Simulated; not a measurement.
# BeBH₃ (singlet): correlated methods under varied settings at distance Be2–H5 = 2.953 Å

Aim: run BeBH₃ (singlet) at one geometry under a spread of methods and options, and see what each costs and gives.

Computed with an electronic-structure code, Gaussian basis. Level: the settings change from run to run.

38 further runs of the same task are left out: 22 for a known fault of the program, 13 that didn't finish, 3 set aside as unsound or not needed. Runs told in other sessions of the task aren't counted.

## (1) The geometry

The geometry derives from a PBE0/def2-TZVP stationary point (not a proven minimum). One bond is set to the value named and the two fragments are kept rigid.

5 atoms, charge 0, spin multiplicity 1.

Atoms are counted from 1 here; the program's logs count them from 0.

Bond lengths: B1–Be2 1.873 Å, B1–H3 1.202 Å, B1–H4 1.202 Å. Angles: Be2–B1–H3 123.4°, Be2–B1–H4 123.4°, H3–B1–H4 113.2°.

Geometry (Å):

```xyz
5
charge 0, multiplicity 1
B     0.0000    0.0000    0.8934
Be    0.0000    0.0000   -0.9798
H     0.0000    1.0032    1.5553
H     0.0000   -1.0032    1.5553
H     0.0000    0.0000   -3.9328
```

## (2) CCSDT(Q)/STO-3G

in.yaml reads:

```yaml
crystal:
  periodic: [false, false, false]
  atoms:
    - {symbol: B, position_ang: [0.000000, 0.000000, 0.893401]}
    - {symbol: Be, position_ang: [0.000000, 0.000000, -0.979760]}
    - {symbol: H, position_ang: [0.000000, 1.003181, 1.555257]}
    - {symbol: H, position_ang: [0.000000, -1.003180, 1.555257]}
    - {symbol: H, position_ang: [0.000000, 0.000000, -3.932760]}
basis:
  gaussian: {orbitals: STO-3G}
magnetization: {spin_polarized: false}
hamiltonian: {xc: {name: PBE}}
correlation: {method: ccsdt_q, electrons: valence, diis_vectors: 4}
output: {forces: true}
```

The run is started by

```bash
dft run in.yaml --threads 1 --pin off --events-out ev --progress --plain --max-ram 2393MiB
```

Standard output, shortened:

```text
Functional definition: PBE
  name "PBE"
  cite "Perdew, Burke & Ernzerhof, Phys. Rev. Lett. 77, 3865 (1996) doi:10.1103/PhysRevLett.77.3865"
  parent pbe
[...]
198 factors; integrals over basis functions are off by at most 2.2e-7 eV
[...]
mean field -1102.29953882 eV, -40.5087608862 hartree, gradient 1.5e-6 eV, S^2 0.000000; 3 other end points of the search recorded, 0 dependent functions left out; unrestricted orbitals would lower it
[...]
unrestricted determinant -1097.34879064 eV, -40.3268242464 hartree, S^2 0.9456
1 core orbitals not correlated: weight in the atoms' cores, before any rotation towards them, 1.000 or more for the frozen orbitals, at most 0.000 for the correlated occupied ones
reference -1093.96922024 eV, -40.2026273249 hartree; 5, 5 occupied and 7, 7 virtual orbitals, 198 factors
second order -3.13230222 eV of doubles, -0.11026793 eV of singles
cycle   1  -3.18489520 eV  change    -1.2e0 eV  update   1.4e-1
[...]
cycle  26  -5.36913720 eV  change    3.8e-7 eV  update   4.2e-8
perturbative correction -0.00330706 eV, -0.0001215323 hartree
WARN: these amplitudes may be one of several solutions (largest doubles amplitude 0.62, level shift 7.85 eV)
[...]
Total energy: -1099.34166450 eV, -40.4000610100 hartree
Atom 0 at     0.000000     0.000000     0.893401 Å, force     0.000000    -0.000000     0.964356 eV/Å
Atom 1 at     0.000000     0.000000    -0.979760 Å, force    -0.000000     0.000000    -1.283359 eV/Å
Atom 2 at     0.000000     1.003181     1.555257 Å, force    -0.000000    -0.229419    -0.298582 eV/Å
Atom 3 at     0.000000    -1.003180     1.555257 Å, force    -0.000000     0.229419    -0.298582 eV/Å
Atom 4 at     0.000000     0.000000    -3.932760 Å, force    -0.000000    -0.000000     0.916167 eV/Å
Dipole moment:     0.000000    -0.000000     0.034847 e Å
```

Wall time 3.6 s (1 thread of AMD EPYC 9B14, shared host).

From the report: correlation -5.3724 eV; T1 0.019; largest double amplitude 0.62. The orbitals are Kohn-Sham ones, so correlation energy and T1 don't compare with those on Hartree-Fock orbitals. The report flags that the cluster equations may have other roots.

## (3) HF/6-31G

Changes to in.yaml since step 2:

```diff
@@ -9,6 +9,5 @@
 basis:
-  gaussian: {orbitals: STO-3G}
+  gaussian: {orbitals: 6-31G}
 magnetization: {spin_polarized: false}
-hamiltonian: {xc: {name: PBE}}
-correlation: {method: ccsdt_q, electrons: valence, diis_vectors: 4}
-output: {forces: true}
+hamiltonian: {xc: hf}
+output: {orbitals: {seedname: orbitals}}
```

Same command.

Standard output:

```text
Functional definition: HF
  name "HF"
  cite "Fock, Z. Phys. 61, 126 (1930) doi:10.1007/BF01340294"
  parent pbe
  exchange = exact_x
  correlation = 0
347 factors; integrals over basis functions are off by at most 2.5e-4 eV
mean field evaluation 1: about -1108.0853 eV, gradient 1.7e1 eV
mean field evaluation 2: about -1108.0802 eV, gradient 1.7e1 eV
mean field evaluation 4: about -1110.8036 eV, gradient 2.1e0 eV
mean field evaluation 8: about -1110.8565 eV, gradient 4.6e-5 eV
mean field evaluation 16: about -1106.4017 eV, gradient 8.1e0 eV
mean field -1110.85646493 eV, -40.8232221207 hartree, gradient 2.5e-5 eV, S^2 0.000000; 0 other end points of the search recorded, 0 dependent functions left out
reference -1110.85646493 eV, -40.8232221207 hartree; 6, 6 occupied and 18, 18 virtual orbitals, 347 factors
Total energy: -1110.85646493 eV, -40.8232221207 hartree
```

Run time: 0.12 s. Hardware: 1 thread of AMD EPYC 9B14, shared host.

## (4) CISDT/6-31G

Changes to in.yaml since step 3:

```diff
@@ -10,4 +10,2 @@
   gaussian: {orbitals: 6-31G}
-magnetization: {spin_polarized: false}
-hamiltonian: {xc: hf}
-output: {orbitals: {seedname: orbitals}}
+correlation: {active_space: {ras: {orbitals: [4, 0, 18], electrons: 8, max_holes: 3, max_particles: 3}, fixed_orbitals: true}}
```

Same command.

Standard output:

```text
Functional definition: HF
  name "HF"
  cite "Fock, Z. Phys. 61, 126 (1930) doi:10.1007/BF01340294"
  parent pbe
  exchange = exact_x
  correlation = 0
347 factors; integrals over basis functions are off by at most 2.5e-4 eV
mean field evaluation 1: about -1108.0853 eV, gradient 1.7e1 eV
mean field evaluation 2: about -1108.0802 eV, gradient 1.7e1 eV
mean field evaluation 4: about -1110.8036 eV, gradient 2.1e0 eV
mean field evaluation 8: about -1110.8565 eV, gradient 4.6e-5 eV
mean field evaluation 16: about -1096.1901 eV, gradient 3.4e0 eV
mean field evaluation 32: about -1097.7227 eV, gradient 9.4e0 eV
mean field -1110.85646493 eV, -40.8232221207 hartree, gradient 1.6e-6 eV, S^2 0.000000; 4 other end points of the search recorded, 0 dependent functions left out
reference -1110.85646493 eV, -40.8232221207 hartree; 6, 6 occupied and 18, 18 virtual orbitals, 347 factors
state -1114.38604638 eV, -40.9529318466 hartree
Total energy: -1114.38604638 eV, -40.9529318466 hartree
```

Run time: 0.63 s. Hardware: 1 thread of AMD EPYC 9B14, shared host.

From the report: 42,151 determinants.

## (5) CCSD on RHF/def2-SVP

Changes to in.yaml since step 4:

```diff
@@ -9,3 +9,5 @@
 basis:
-  gaussian: {orbitals: 6-31G}
-correlation: {active_space: {ras: {orbitals: [4, 0, 18], electrons: 8, max_holes: 3, max_particles: 3}, fixed_orbitals: true}}
+  gaussian: {orbitals: def2-SVP}
+magnetization: {spin_polarized: false}
+correlation: {method: ccsd, electrons: valence, diis_vectors: 2}
+accuracy: high
```

Same command.

Standard output, shortened:

```text
Functional definition: HF
  name "HF"
  cite "Fock, Z. Phys. 61, 126 (1930) doi:10.1007/BF01340294"
  parent pbe
[...]
845 factors; integrals over basis functions are off by at most 3.2e-9 eV
[...]
mean field -1110.46177578 eV, -40.8087175620 hartree, gradient 2.2e-8 eV, S^2 0.000000; 3 other end points of the search recorded, 0 dependent functions left out; unrestricted orbitals would lower it
determinant -1110.46177578 eV, -40.8087175620 hartree, with singles and doubles -1115.25191502 eV, -40.9847519321 hartree
determinant -1096.20306557 eV, -40.2847196265 hartree, with no singles and doubles
unrestricted determinant -1111.61431501 eV, -40.8510725974 hartree, S^2 0.8503
1 core orbitals not correlated: weight in the atoms' cores, before any rotation towards them, 1.000 or more for the frozen orbitals, at most 0.000 for the correlated occupied ones
reference -1110.46177578 eV, -40.8087175620 hartree; 5, 5 occupied and 32, 32 virtual orbitals, 845 factors
second order -3.40087682 eV of doubles, -0.00000000 eV of singles
cycle   1  -4.79046031 eV  change   -3.2e-4 eV  update   1.1e-3
[...]
cycle  22  -4.79040044 eV  change    1.2e-9 eV  update  8.7e-10
Total energy: -1115.25217623 eV, -40.9847615312 hartree
```

Wall time 0.69 s (1 thread of AMD EPYC 9B14, shared host).

From the report: correlation -4.7904 eV; T1 0.044; largest double amplitude 0.38.

## (6) CCSDT(Q)/6-31G

Changes to in.yaml since step 5:

```diff
@@ -9,5 +9,6 @@
 basis:
-  gaussian: {orbitals: def2-SVP}
-magnetization: {spin_polarized: false}
-correlation: {method: ccsd, electrons: valence, diis_vectors: 2}
+  gaussian: {orbitals: 6-31G}
+magnetization: {spin_polarized: true, initial_magnetization: 0}
+hamiltonian: {xc: {name: B3LYP}}
+correlation: {method: ccsdt_q, electrons: all, diis_vectors: 12}
 accuracy: high
```

Same command.

Standard output, shortened:

```text
Functional definition: B3LYP
  name "B3LYP"
  cite "Stephens, Devlin, Chabalowski & Frisch, J. Phys. Chem. 98, 11623 (1994) doi:10.1021/j100096a001"
  cite "Becke, Phys. Rev. A 38, 3098 (1988) doi:10.1103/PhysRevA.38.3098"
  cite "Lee, Yang & Parr, Phys. Rev. B 37, 785 (1988) doi:10.1103/PhysRevB.37.785"
  cite "Vosko, Wilk & Nusair, Can. J. Phys. 58, 1200 (1980) doi:10.1139/p80-159"
[...]
591 factors; integrals over basis functions are off by at most 3.2e-9 eV
[...]
mean field -1120.81937986 eV, -41.1893524910 hartree, gradient 1.5e-8 eV, S^2 0.555889; 6 other end points of the search recorded, 0 dependent functions left out
reference -1111.70081375 eV, -40.8542513674 hartree; 6, 6 occupied and 18, 18 virtual orbitals, 591 factors
second order -1.97393154 eV of doubles, -0.22066900 eV of singles
cycle   1  -2.62039869 eV  change   -4.2e-1 eV  update   6.6e-2
[...]
cycle  37  -3.16162157 eV  change   4.2e-10 eV  update  1.7e-10
perturbative correction -0.00597660 eV, -0.0002196361 hartree
Total energy: -1114.86841192 eV, -40.9706584531 hartree
```

Run time: 10 s. Hardware: 1 thread of AMD EPYC 9B14, shared host; peak memory 0.26 GiB.

From the report: ⟨S²⟩ of the determinant 0.556 (pure singlet: 0.00); correlation -3.1676 eV; T1 0.065; largest double amplitude 0.37. The determinant of CCSDT(Q) (⟨S²⟩ 0.56) is far from a pure spin state, so its energy mixes those of several spin states; high orders of coupled cluster remove much of that, low ones don't. The orbitals are Kohn-Sham ones, so correlation energy and T1 don't compare with those on Hartree-Fock orbitals.

## (7) CCSDT on UHF/6-31G

Changes to in.yaml since step 6:

```diff
@@ -9,6 +9,6 @@
 basis:
-  gaussian: {orbitals: 6-31G}
+  gaussian: {orbitals: 6-31G, fitting: {mean_field: def2-universal-jkfit}}
 magnetization: {spin_polarized: true, initial_magnetization: 0}
-hamiltonian: {xc: {name: B3LYP}}
-correlation: {method: ccsdt_q, electrons: all, diis_vectors: 12}
-accuracy: high
+correlation: {method: ccsdt, electrons: all}
+scf: {lower_state_search: light}
+output: {forces: true}
```

Same command.

Standard output, shortened:

```text
Functional definition: HF
  name "HF"
  cite "Fock, Z. Phys. 61, 126 (1930) doi:10.1007/BF01340294"
  parent pbe
[...]
180 factors; integrals over basis functions are off by at most 1.7e-1 eV
[...]
mean field -1112.15702468 eV, -40.8710168098 hartree, gradient 1.5e-6 eV, S^2 0.864386; 14 other end points of the search recorded, 0 dependent functions left out
determinant -1112.15702468 eV, -40.8710168098 hartree, with singles and doubles -1114.54075350 eV, -40.9586172282 hartree
determinant -1110.66263923 eV, -40.8160991575 hartree, with singles and doubles -1113.35201257 eV, -40.9149318047 hartree
determinant -1109.58019554 eV, -40.7763200858 hartree, with singles and doubles -1111.87057457 eV, -40.8604899625 hartree
determinant -1108.82981646 eV, -40.7487441632 hartree, with singles and doubles -1111.36833207 eV, -40.8420328911 hartree
determinant -1110.85780534 eV, -40.8232713797 hartree, with singles and doubles -1114.72278321 eV, -40.9653066966 hartree
reference -1112.15702468 eV, -40.8710168098 hartree; 6, 6 occupied and 18, 18 virtual orbitals, 180 factors
second order -1.73908406 eV of doubles, -0.00000000 eV of singles
cycle   1  -2.12499385 eV  change   -3.9e-1 eV  update   5.8e-2
[...]
cycle  24  -2.70500652 eV  change   -3.0e-7 eV  update   4.7e-7
WARN: these amplitudes may be one of several solutions (largest doubles amplitude 0.60, level shift 0.00 eV)
[...]
Total energy: -1114.86203120 eV, -40.9704239661 hartree
Atom 0 at     0.000000     0.000000     0.893401 Å, force     0.000000    -0.000000     0.421094 eV/Å
Atom 1 at     0.000000     0.000000    -0.979760 Å, force     0.000000     0.000000    -1.565073 eV/Å
Atom 2 at     0.000000     1.003181     1.555257 Å, force    -0.000000     0.269448     0.043960 eV/Å
Atom 3 at     0.000000    -1.003180     1.555257 Å, force     0.000000    -0.269448     0.043960 eV/Å
Atom 4 at     0.000000     0.000000    -3.932760 Å, force    -0.000000    -0.000000     1.056059 eV/Å
Dipole moment:     0.000000     0.000000     0.302835 e Å
```

Wall time 22 s (1 thread of AMD EPYC 9B14, shared host); peak memory 0.37 GiB.

From the report: ⟨S²⟩ of the determinant 0.864 (pure singlet: 0.00); correlation -2.7050 eV; T1 0.084; largest double amplitude 0.60. The determinant of CCSDT (⟨S²⟩ 0.86) is far from a pure spin state, so its energy mixes those of several spin states; high orders of coupled cluster remove much of that, low ones don't. The report flags that the cluster equations may have other roots.

## (8) The runs in one table

Where basis and cores are those of an earlier FCI/6-31G run (-1114.8126 eV), and the records show the same count of frozen orbitals and kind of state, the miss against it is given; a blank cell means that this couldn't be shown. † marks a result that the program doubts.

| level | correlated | functions | energy (eV) | from FCI (meV) | time |
| --- | --- | --- | --- | --- | --- |
| CCSDT(Q)/STO-3G (on PBE orbitals) † | valence | 13 | -1099.3417 |  | 3.6 s |
| HF/6-31G |  | 24 | -1110.8565 | 3956.1 | 0.12 s |
| CISDT/6-31G | outside noble gas | 24 | -1114.3860 | 426.5 | 0.63 s |
| CCSD on RHF/def2-SVP | valence | 38 | -1115.2522 |  | 0.69 s |
| CCSDT(Q)/6-31G (on B3LYP orbitals) | all | 24 | -1114.8684 |  | 10 s |
| CCSDT on UHF/6-31G † | all | 24 | -1114.8620 |  | 22 s |

## (9) Summary of results

| quantity | value |
| --- | --- |
| runs | 6 |
| quickest | HF/6-31G, 0.12 s |
| slowest | CCSDT on UHF/6-31G †, 22 s |

**Reading.** Total energies in different bases, with other cores or another treatment of relativity can't be set against each other. CCSDT on UHF/6-31G † took 179 times as long as HF/6-31G; the jobs differ in more than the method. Hartree-Fock, CASSCF and CASCI lack dynamic correlation by design.
